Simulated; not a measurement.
# Pt: a strain scan

The task, for Pt: see how energy and stress answer to the strain pattern (1, 0, 0, 0, 0, 0).

Program: an electronic-structure code. Level of theory: DFT PBEsol, scalar-relativistic, plane waves, PAW. These are calculated values, not measurements.

## 1. The system as given

Symmetry: P6_3/mmc, No. 194, hexagonal system. Conventional cell: a = 2.761 Å, b = 2.761 Å, c = 4.792 Å, α = 90.00°, β = 90.00°, γ = 120.00°. Pt (site symmetry -6m2) is surrounded by 12 Pt at 2.76 to 2.88 Å.

Coordinates:

```
CELL_PARAMETERS angstrom
2.76067 0.00000 0.00000
-1.38033 2.39081 0.00000
0.00000 0.00000 4.79213
ATOMIC_POSITIONS crystal
Pt 0.66667 0.33333 0.75000
Pt 0.33333 0.66667 0.25000
```

It goes back to an entry of the Materials Project, which need not be the stable form.

The cell is taken as given, not relaxed at this level.

## 2. The reference cell

The reference gives a free energy of -24767.4857 eV, pressure -10.81 GPa, largest force 0.000 eV/Å and gap on the mesh none (metal). It was computed beforehand with the settings of the runs below.

## 3. The scan: a strain scan

The cell is strained by ε times the Voigt pattern (1, 0, 0, 0, 0, 0) (xx, yy, zz, yz, xz, xy; engineering shear), with fractional coordinates fixed (clamped ions). The stress on the pattern is the sum of the stress components weighted by it, tension positive.

## 4. At ε = -0.1500

input.yaml reads:

```yaml
crystal:
  lattice:
    - [2.3465657734, 0.0, 0.0]
    - [-1.1732828867, 2.3908065546, 0.0]
    - [0.0, 0.0, 4.792134]
  atoms:
    - { symbol: Pt, position: [0.6666666667, 0.3333333333, 0.75] }
    - { symbol: Pt, position: [0.3333333333, 0.6666666667, 0.25] }
basis:
  ecutwfc: 420
kpoints:
  mp_grid: { grid: [18, 18, 10] }
hamiltonian:
  xc: pbesol
scf:
  occupations: { method: gaussian, width: 0.15 }
output:
  forces: true
  stress: true
  eigenvalues: true
```

On the command line:

```sh
$ dft run input.yaml --threads 1 --pin off --max-ram 2560MiB --backend cpu --events-out ev --progress --plain --runs-dir out
```

Log (excerpt; [...] marks lines left out):

```text
Warning: RAYON_NUM_THREADS=1 ignored (pool sized by the plan → 1); use --threads N
[...]
Pseudopotentials: kind: paw
Pseudopotential: Pt, paw, valence charge 18, recommended cutoff 420 eV (normal), Pt.paw
Functional definition: PBEsol
[...]
Crystal: 2 atoms, lattice volume = 26.885 Å³
Basis set: ecut = 420 eV, 529 PW (Γ), exchange–correlation on 32×36×72 points (8 copies of the dense FFT grid, shifted against one another)
Bands: 22, of which v1, the nominal top of the filled ones, is band 18 counted from 1 (17 counted from 0)
Symmetry: 8 space group operations
Space group: Cmcm (ITA 63), of the structure as read, at distance tolerance 3.0e-5 Å
k-points: 546 of 3240
[...]
SCF iter   1: F=—  HF=-24766.087727 eV  |F-HF|=—  |Δ(HF+E_count)|=         —  Δρ=9.30e-3  dr2=1.28e-2  ethr=1.77e-3  ⟨swp⟩=5.1  Hψ=48109  notcnv=0
[...]
SCF iter   6: F=-24766.084671 eV  HF=-24766.084671 eV  |F-HF|=2.08e-9  |Δ(HF+E_count)|=   4.82e-9  Δρ=4.30e-6  dr2=3.06e-9  ethr=1.25e-10  ⟨swp⟩=2.1  Hψ=43075  notcnv=0
[...]
SCF converged after 6 iterations
Free energy (F): -24766.084671 eV
[...]
E sigma→0 (E₀):  -24766.072111 eV
Entropy (-TS):   -0.025121 eV (-12.561 meV/atom)
Fermi energy:    26.925076 eV
[...]
--- Forces (eV/Å), atoms counted from 1 ---
  atom   1  Pt     0.00000000    -0.04172128    -0.00000000
  atom   2  Pt     0.00000000     0.04172128     0.00000000
[...]
--- Stress (GPa, compression-positive) ---
      146.521202      -0.000000      -0.000000
       -0.000000      31.916434       0.000000
       -0.000000       0.000000      19.719583
  P = ⅓ Tr σ = 66.0524 GPa (660.524 kbar)
--- Band table (eV; the first three rows and the last of 546) ---
  k-point 0: bands = ["-72.0235", "-71.9958", "-26.3198", "-25.9248", "-25.8821", "-25.8544", "-25.7821", "-25.7424", "15.3646", "17.6923", "20.4686", "20.6633", "21.5513", "24.4954", "24.6319", "24.7571", "24.8296", "25.9094", "26.2668", "27.3231", "31.4975", "41.1696"]
[...]
```

Run time: 11 s. Hardware: 1 thread of Intel Xeon at 2.70GHz, shared host; peak memory 0.53 GiB.

## 5. Point ε = 0.1125

Edit input.yaml of step 4 so:

```diff
@@ -2,4 +2,4 @@
   lattice:
-    - [2.3465657734, 0.0, 0.0]
-    - [-1.1732828867, 2.3908065546, 0.0]
+    - [3.0712404976, 0.0, 0.0]
+    - [-1.5356202488, 2.3908065546, 0.0]
     - [0.0, 0.0, 4.792134]
```

On the command line:

```sh
$ dft run input.yaml --threads 1 --pin off --max-ram 2560MiB --backend cpu --events-out ev --progress --plain --runs-dir out
```

Log (excerpt; [...] marks lines left out):

```text
Warning: RAYON_NUM_THREADS=1 ignored (pool sized by the plan → 1); use --threads N
[...]
[... 3 set-up lines as earlier in the session ...]
[...]
Crystal: 2 atoms, lattice volume = 35.187 Å³
Basis set: ecut = 420 eV, 703 PW (Γ), exchange–correlation on 48×40×72 points (8 copies of the dense FFT grid, shifted against one another)
Bands: 22, of which v1, the nominal top of the filled ones, is band 18 counted from 1 (17 counted from 0)
[... 1 set-up line as earlier in the session ...]
Space group: Cmcm (ITA 63), of the structure as read, at distance tolerance 3.3e-5 Å
k-points: 546 of 3240
[...]
SCF iter   1: F=—  HF=-24766.976021 eV  |F-HF|=—  |Δ(HF+E_count)|=         —  Δρ=7.61e-3  dr2=1.68e-2  ethr=1.77e-3  ⟨swp⟩=4.7  Hψ=44565  notcnv=0
[...]
SCF iter   6: F=-24766.973217 eV  HF=-24766.973217 eV  |F-HF|=2.61e-9  |Δ(HF+E_count)|=   2.61e-8  Δρ=6.41e-6  dr2=1.17e-8  ethr=2.78e-10  ⟨swp⟩=4.0  Hψ=39997  notcnv=0
[...]
SCF converged after 6 iterations
Free energy (F): -24766.973217 eV
[...]
E sigma→0 (E₀):  -24766.946509 eV
Entropy (-TS):   -0.053418 eV (-26.709 meV/atom)
Fermi energy:    18.778592 eV
[...]
--- Forces (eV/Å), atoms counted from 1 ---
  atom   1  Pt     0.00000000     0.04947456     0.00000000
  atom   2  Pt     0.00000000    -0.04947456    -0.00000000
[...]
--- Stress (GPa, compression-positive) ---
      -29.133353       0.000000      -0.000000
        0.000000     -26.264866      -0.000000
       -0.000000      -0.000000     -26.064189
  P = ⅓ Tr σ = -27.1541 GPa (-271.541 kbar)
--- Band table (eV; the first three rows and the last of 546) ---
  k-point 0: bands = ["-79.2105", "-79.1959", "-33.4814", "-33.3205", "-33.2813", "-33.2310", "-33.2239", "-33.1954", "10.1138", "12.8554", "15.2251", "15.6602", "15.7477", "16.7399", "16.8927", "17.0528", "17.0656", "18.4708", "18.6862", "18.7962", "23.3942", "33.4564"]
[...]
```

Wall time 19 s (1 thread of Intel Xeon at 2.70GHz, shared host); peak memory 0.59 GiB.

## 6. Point ε = -0.0750

Edit input.yaml of step 5 so:

```diff
@@ -2,4 +2,4 @@
   lattice:
-    - [3.0712404976, 0.0, 0.0]
-    - [-1.5356202488, 2.3908065546, 0.0]
+    - [2.5536156946, 0.0, 0.0]
+    - [-1.2768078473, 2.3908065546, 0.0]
     - [0.0, 0.0, 4.792134]
```

On the command line:

```sh
$ dft run input.yaml --threads 1 --pin off --max-ram 2560MiB --backend cpu --events-out ev --progress --plain --runs-dir out
```

Log (excerpt; [...] marks lines left out):

```text
[...]
SCF converged after 6 iterations
Free energy (F): -24767.343098 eV
[...]
E sigma→0 (E₀):  -24767.326425 eV
Entropy (-TS):   -0.033346 eV (-16.673 meV/atom)
Fermi energy:    24.128501 eV
[...]
--- Forces (eV/Å), atoms counted from 1 ---
  atom   1  Pt     0.00000000    -0.00543912     0.00000000
  atom   2  Pt     0.00000000     0.00543912     0.00000000
[...]
--- Stress (GPa, compression-positive) ---
       37.316643       0.000000       0.000000
        0.000000       4.821204       0.000000
        0.000000       0.000000       1.892781
  P = ⅓ Tr σ = 14.6769 GPa (146.769 kbar)
--- Band table (eV; the first three rows and the last of 546) ---
  k-point 0: bands = ["-74.4873", "-74.4645", "-28.7373", "-28.4754", "-28.4666", "-28.4346", "-28.4259", "-28.3478", "13.5289", "16.0809", "19.2701", "19.4637", "19.9132", "21.0492", "21.3644", "22.1799", "22.6019", "22.7223", "23.7654", "24.1247", "28.7846", "39.1048"]
[...]
```

Wall time 12 s (1 thread of Intel Xeon at 2.70GHz, shared host); peak memory 0.55 GiB.

## 7. At ε = 0.0375

Edit input.yaml of step 6 so:

```diff
@@ -2,4 +2,4 @@
   lattice:
-    - [2.5536156946, 0.0, 0.0]
-    - [-1.2768078473, 2.3908065546, 0.0]
+    - [2.8641905764, 0.0, 0.0]
+    - [-1.4320952882, 2.3908065546, 0.0]
     - [0.0, 0.0, 4.792134]
```

On the command line:

```sh
$ dft run input.yaml --threads 1 --pin off --max-ram 2560MiB --backend cpu --events-out ev --progress --plain --runs-dir out
```

Log (excerpt; [...] marks lines left out):

```text
[...]
SCF converged after 6 iterations
Free energy (F): -24767.361972 eV
[...]
E sigma→0 (E₀):  -24767.337544 eV
Entropy (-TS):   -0.048856 eV (-24.428 meV/atom)
Fermi energy:    20.699554 eV
[...]
--- Forces (eV/Å), atoms counted from 1 ---
  atom   1  Pt     0.00000000     0.01285173     0.00000000
  atom   2  Pt     0.00000000    -0.01285173    -0.00000000
[...]
--- Stress (GPa, compression-positive) ---
      -21.483219       0.000000      -0.000000
        0.000000     -16.638103      -0.000000
       -0.000000      -0.000000     -16.336791
  P = ⅓ Tr σ = -18.1527 GPa (-181.527 kbar)
--- Band table (eV; the first three rows and the last of 546) ---
  k-point 0: bands = ["-77.5300", "-77.5127", "-31.7723", "-31.6007", "-31.5769", "-31.5612", "-31.5382", "-31.4704", "11.3233", "14.0248", "17.0891", "17.1885", "17.5787", "17.7923", "18.1446", "18.8405", "18.9445", "20.1866", "20.4340", "20.5354", "25.3306", "35.6623"]
[...]
```

Run time: 12 s. Hardware: 1 thread of Intel Xeon at 2.70GHz, shared host; peak memory 0.57 GiB.

## 8. Point ε = 0.1500

Edit input.yaml of step 7 so:

```diff
@@ -2,4 +2,4 @@
   lattice:
-    - [2.8641905764, 0.0, 0.0]
-    - [-1.4320952882, 2.3908065546, 0.0]
+    - [3.1747654581, 0.0, 0.0]
+    - [-1.5873827291, 2.3908065546, 0.0]
     - [0.0, 0.0, 4.792134]
```

On the command line:

```sh
$ dft run input.yaml --threads 1 --pin off --max-ram 2560MiB --backend cpu --events-out ev --progress --plain --runs-dir out
```

Log (excerpt; [...] marks lines left out):

```text
Warning: RAYON_NUM_THREADS=1 ignored (pool sized by the plan → 1); use --threads N
[...]
[... 3 set-up lines as earlier in the session ...]
[...]
Crystal: 2 atoms, lattice volume = 36.373 Å³
Basis set: ecut = 420 eV, 711 PW (Γ), exchange–correlation on 48×40×72 points (8 copies of the dense FFT grid, shifted against one another)
Bands: 22, of which v1, the nominal top of the filled ones, is band 18 counted from 1 (17 counted from 0)
[... 2 set-up lines as earlier in the session ...]
k-points: 546 of 3240
[...]
SCF iter   1: F=—  HF=-24766.755175 eV  |F-HF|=—  |Δ(HF+E_count)|=         —  Δρ=7.48e-3  dr2=1.71e-2  ethr=1.77e-3  ⟨swp⟩=4.7  Hψ=44422  notcnv=0
[...]
SCF iter   6: F=-24766.752247 eV  HF=-24766.752247 eV  |F-HF|=3.58e-9  |Δ(HF+E_count)|=   2.54e-8  Δρ=6.60e-6  dr2=1.34e-8  ethr=2.78e-10  ⟨swp⟩=4.0  Hψ=39705  notcnv=0
[...]
SCF converged after 6 iterations
Free energy (F): -24766.752247 eV
[...]
E sigma→0 (E₀):  -24766.726195 eV
Entropy (-TS):   -0.052104 eV (-26.052 meV/atom)
Fermi energy:    17.919298 eV
[...]
--- Forces (eV/Å), atoms counted from 1 ---
  atom   1  Pt    -0.00000000     0.05346366    -0.00000000
  atom   2  Pt     0.00000000    -0.05346366     0.00000000
[...]
--- Stress (GPa, compression-positive) ---
      -30.470218      -0.000000       0.000000
       -0.000000     -29.769976       0.000000
        0.000000       0.000000     -29.561639
  P = ⅓ Tr σ = -29.9339 GPa (-299.339 kbar)
--- Band table (eV; the first three rows and the last of 546) ---
  k-point 0: bands = ["-79.9737", "-79.9603", "-34.2542", "-34.0950", "-34.0558", "-34.0155", "-33.9858", "-33.9523", "9.5699", "12.3183", "14.3745", "14.8298", "15.1270", "16.0416", "16.2075", "16.2157", "16.4992", "17.5936", "17.8465", "18.1763", "22.5209", "32.3799"]
[...]
```

It took 20 s on 1 thread of Intel Xeon at 2.70GHz, shared host; peak memory 0.59 GiB.

## 9. Point ε = -0.1125

Edit input.yaml of step 8 so:

```diff
@@ -2,4 +2,4 @@
   lattice:
-    - [3.1747654581, 0.0, 0.0]
-    - [-1.5873827291, 2.3908065546, 0.0]
+    - [2.450090734, 0.0, 0.0]
+    - [-1.225045367, 2.3908065546, 0.0]
     - [0.0, 0.0, 4.792134]
```

On the command line:

```sh
$ dft run input.yaml --threads 1 --pin off --max-ram 2560MiB --backend cpu --events-out ev --progress --plain --runs-dir out
```

Log (excerpt; [...] marks lines left out):

```text
Warning: RAYON_NUM_THREADS=1 ignored (pool sized by the plan → 1); use --threads N
[...]
[... 3 set-up lines as earlier in the session ...]
[...]
Crystal: 2 atoms, lattice volume = 28.071 Å³
Basis set: ecut = 420 eV, 543 PW (Γ), exchange–correlation on 36×36×72 points (8 copies of the dense FFT grid, shifted against one another)
Bands: 22, of which v1, the nominal top of the filled ones, is band 18 counted from 1 (17 counted from 0)
[... 2 set-up lines as earlier in the session ...]
k-points: 546 of 3240
[...]
SCF iter   1: F=—  HF=-24766.915709 eV  |F-HF|=—  |Δ(HF+E_count)|=         —  Δρ=8.30e-3  dr2=1.27e-2  ethr=1.77e-3  ⟨swp⟩=5.0  Hψ=46666  notcnv=0
[...]
SCF iter   6: F=-24766.913825 eV  HF=-24766.913825 eV  |F-HF|=9.24e-10  |Δ(HF+E_count)|=   3.29e-9  Δρ=3.92e-6  dr2=2.05e-9  ethr=1.29e-10  ⟨swp⟩=2.1  Hψ=42612  notcnv=0
[...]
SCF converged after 6 iterations
Free energy (F): -24766.913825 eV
[...]
E sigma→0 (E₀):  -24766.899174 eV
Entropy (-TS):   -0.029302 eV (-14.651 meV/atom)
Fermi energy:    25.465536 eV
[...]
--- Forces (eV/Å), atoms counted from 1 ---
  atom   1  Pt     0.00000000    -0.01107529     0.00000000
  atom   2  Pt     0.00000000     0.01107529     0.00000000
[...]
--- Stress (GPa, compression-positive) ---
       81.547058       0.000000       0.000000
        0.000000      16.457368       0.000000
        0.000000       0.000000       9.835983
  P = ⅓ Tr σ = 35.9468 GPa (359.468 kbar)
--- Band table (eV; the first three rows and the last of 546) ---
  k-point 0: bands = ["-73.3018", "-73.2767", "-27.5729", "-27.2504", "-27.2087", "-27.1990", "-27.1586", "-27.1474", "14.4019", "16.8619", "19.9185", "20.0536", "20.6657", "22.6670", "22.9558", "23.3783", "23.7233", "24.1563", "24.9799", "25.6306", "30.0996", "40.0904"]
[...]
```

It took 12 s on 1 thread of Intel Xeon at 2.70GHz, shared host; peak memory 0.54 GiB.

## 10. ε = 0.0750

Edit input.yaml of step 9 so:

```diff
@@ -2,4 +2,4 @@
   lattice:
-    - [2.450090734, 0.0, 0.0]
-    - [-1.225045367, 2.3908065546, 0.0]
+    - [2.967715537, 0.0, 0.0]
+    - [-1.4838577685, 2.3908065546, 0.0]
     - [0.0, 0.0, 4.792134]
@@ -20 +20,5 @@
   eigenvalues: true
+  write_density: true
+  write_potential: true
+  elf: true
+  volumetric_format: npy
```

On the command line:

```sh
$ dft run input.yaml --threads 1 --pin off --max-ram 2560MiB --backend cpu --events-out ev --progress --plain --runs-dir out
```

Log (excerpt; [...] marks lines left out):

```text
[...]
SCF converged after 6 iterations
Free energy (F): -24767.181049 eV
[...]
E sigma→0 (E₀):  -24767.154469 eV
Entropy (-TS):   -0.053160 eV (-26.580 meV/atom)
Fermi energy:    19.705207 eV
[...]
--- Forces (eV/Å), atoms counted from 1 ---
  atom   1  Pt     0.00000000     0.03244272     0.00000000
  atom   2  Pt     0.00000000    -0.03244272     0.00000000
[...]
--- Stress (GPa, compression-positive) ---
      -26.722657       0.000000       0.000000
        0.000000     -21.816375       0.000000
        0.000000       0.000000     -21.560289
  P = ⅓ Tr σ = -23.3664 GPa (-233.664 kbar)
--- Band table (eV; the first three rows and the last of 546) ---
  k-point 0: bands = ["-78.3986", "-78.3827", "-32.6551", "-32.4913", "-32.4520", "-32.4332", "-32.3959", "-32.3766", "10.6967", "13.4230", "16.1582", "16.4018", "16.5716", "17.2635", "17.5992", "17.8216", "17.9779", "19.4136", "19.4651", "19.5820", "24.3291", "34.5504"]
[...]
```

It took 18 s on 1 thread of Intel Xeon at 2.70GHz, shared host; peak memory 0.56 GiB.

Axes a, b and c in the maps are those of this run's conventional cell (a, b, c = 2.968, 4.782, 4.792 Å).

Density in a lattice plane of the grid's cell (edges 4.78 and 4.79 Å, at 0.000 of the third edge), which holds Pt.

Ten even steps from ' ' (0.11 e/Å³) to '@' (11.94 e/Å³):
```
                                                
                            ..::::::..          
                          ::--++**++--::        
                        ..--**%%%%%%**--..      
                        ..==##@@@@@@##==..      
                        ..--**%%%%%%**--..      
                          ::--++**++--::        
                            ..::::::..          
                                                
                                                
                                                
            ..::::::..                          
          ::--++**++--::                        
        ..--**%%%%%%**--..                      
        ..==##@@@@@@##==..                      
        ..--**%%%%%%**--..                      
          ::--++**++--::                        
            ..::::::..                          
                                                
                                                
```
Columns run along the first of these edges and rows up along the second, over one cell in 24 and 20 even steps from the bottom left corner. Atoms in the plane (fractional): Pt at (0.67, 0.75), Pt at (0.33, 0.25).

ELF in the same plane.

Ten even steps from '0' (0.12) to '9' (0.68):
```
000011111122233333322100
000111111122346666643211
111111111122478999874221
112222111123589999985322
222222111223689999986322
112222111123589999985322
111111111122478999874221
000111111122346666643211
000011111122233333322100
000011111222222211111000
000122333333222111111000
011234666664322111111100
112247899987422111111111
122358999998532111122221
222368999998632211122222
122358999998532111122221
112247899987422111111111
011234666664322111111100
000122333333222111111000
000011111222222211111000
```
Columns run along the first of these edges and rows up along the second, over one cell in 24 and 20 even steps from the bottom left corner. Atoms in the plane (fractional): Pt at (0.67, 0.75), Pt at (0.33, 0.25).

Both are smooth fields of the valence electrons: close to the nuclei they are not physical.

## 11. At ε = -0.0375

Edit input.yaml of step 10 so:

```diff
@@ -2,4 +2,4 @@
   lattice:
-    - [2.967715537, 0.0, 0.0]
-    - [-1.4838577685, 2.3908065546, 0.0]
+    - [2.6571406552, 0.0, 0.0]
+    - [-1.3285703276, 2.3908065546, 0.0]
     - [0.0, 0.0, 4.792134]
@@ -20,5 +20 @@
   eigenvalues: true
-  write_density: true
-  write_potential: true
-  elf: true
-  volumetric_format: npy
```

On the command line:

```sh
$ dft run input.yaml --threads 1 --pin off --max-ram 2560MiB --backend cpu --events-out ev --progress --plain --runs-dir out
```

Log (excerpt; [...] marks lines left out):

```text
[...]
SCF converged after 6 iterations
Free energy (F): -24767.502538 eV
[...]
E sigma→0 (E₀):  -24767.483915 eV
Entropy (-TS):   -0.037248 eV (-18.624 meV/atom)
Fermi energy:    22.898553 eV
[...]
--- Forces (eV/Å), atoms counted from 1 ---
  atom   1  Pt    -0.00000000    -0.00484168    -0.00000000
  atom   2  Pt     0.00000000     0.00484168     0.00000000
[...]
--- Stress (GPa, compression-positive) ---
        7.835944       0.000000      -0.000000
        0.000000      -3.949195      -0.000000
       -0.000000      -0.000000      -4.807603
  P = ⅓ Tr σ = -0.3070 GPa (-3.070 kbar)
--- Band table (eV; the first three rows and the last of 546) ---
  k-point 0: bands = ["-75.5830", "-75.5623", "-29.8209", "-29.6084", "-29.6027", "-29.5679", "-29.5625", "-29.4637", "12.7316", "15.3496", "18.5446", "18.8909", "19.2783", "19.6133", "19.9543", "21.0423", "21.2126", "21.8071", "22.6223", "22.7715", "27.5531", "37.9659"]
[...]
```

Wall time 16 s (1 thread of Intel Xeon at 2.70GHz, shared host); peak memory 0.56 GiB.

## 12. ε = 0.1312

Edit input.yaml of step 11 so:

```diff
@@ -2,4 +2,4 @@
   lattice:
-    - [2.6571406552, 0.0, 0.0]
-    - [-1.3285703276, 2.3908065546, 0.0]
+    - [3.1228649446, 0.0, 0.0]
+    - [-1.5614324723, 2.3908065546, 0.0]
     - [0.0, 0.0, 4.792134]
```

On the command line:

```sh
$ dft run input.yaml --threads 1 --pin off --max-ram 2560MiB --backend cpu --events-out ev --progress --plain --runs-dir out
```

Log (excerpt; [...] marks lines left out):

```text
[...]
SCF converged after 6 iterations
Free energy (F): -24766.864255 eV
[...]
E sigma→0 (E₀):  -24766.837936 eV
Entropy (-TS):   -0.052638 eV (-26.319 meV/atom)
Fermi energy:    18.341959 eV
[...]
--- Forces (eV/Å), atoms counted from 1 ---
  atom   1  Pt    -0.00000000     0.05349416     0.00000000
  atom   2  Pt     0.00000000    -0.05349416    -0.00000000
[...]
--- Stress (GPa, compression-positive) ---
      -29.870129       0.000000      -0.000000
        0.000000     -28.136318      -0.000000
       -0.000000      -0.000000     -27.940607
  P = ⅓ Tr σ = -28.6490 GPa (-286.490 kbar)
--- Band table (eV; the first three rows and the last of 546) ---
  k-point 0: bands = ["-79.5968", "-79.5828", "-33.8732", "-33.7131", "-33.6739", "-33.6253", "-33.6122", "-33.5776", "9.8379", "12.5840", "14.7913", "15.2367", "15.4342", "16.4592", "16.4787", "16.6311", "16.7777", "18.0258", "18.2607", "18.4812", "22.9513", "32.9172"]
[...]
```

Wall time 15 s (1 thread of Intel Xeon at 2.70GHz, shared host); peak memory 0.59 GiB.

## 13. Results of the scan

The scan, with free energies counted from the undisturbed cell:

```
      ε  ΔE (meV/atom)  stress on the pattern (GPa)  pressure (GPa)
-0.1500          700.5                      -146.52            66.1
-0.1125          286.0                       -81.55            35.9
-0.0750           71.3                       -37.32            14.7
-0.0375           -8.4                        -7.84            -0.3
 0.0000            0.0                        10.83           -10.8
 0.0375           61.9                        21.48           -18.2
 0.0750          152.3                        26.72           -23.4
 0.1125          256.3                        29.13           -27.2
 0.1312          310.7                        29.87           -28.6
 0.1500          366.7                        30.47           -29.9
```

## 14. Outcome

| quantity | value |
| --- | --- |
| slope of the stress at ε = 0, over ±0.0375 | 391 GPa |

From the stress slope, C11 is about 391 GPa with the ions clamped; letting the atoms relax could not make it stiffer. The step is wide, so higher orders mix in. The reference stands under -10.8 GPa, so this is no zero-stress constant. The energy drops below the reference, by 8.4 meV/atom at ε = -0.0375; the cell was taken as given and not relaxed at this level. Compression costs more than tension: 700.5 against 366.7 meV/atom at the ends. Spin-orbit coupling is left out for Pt.
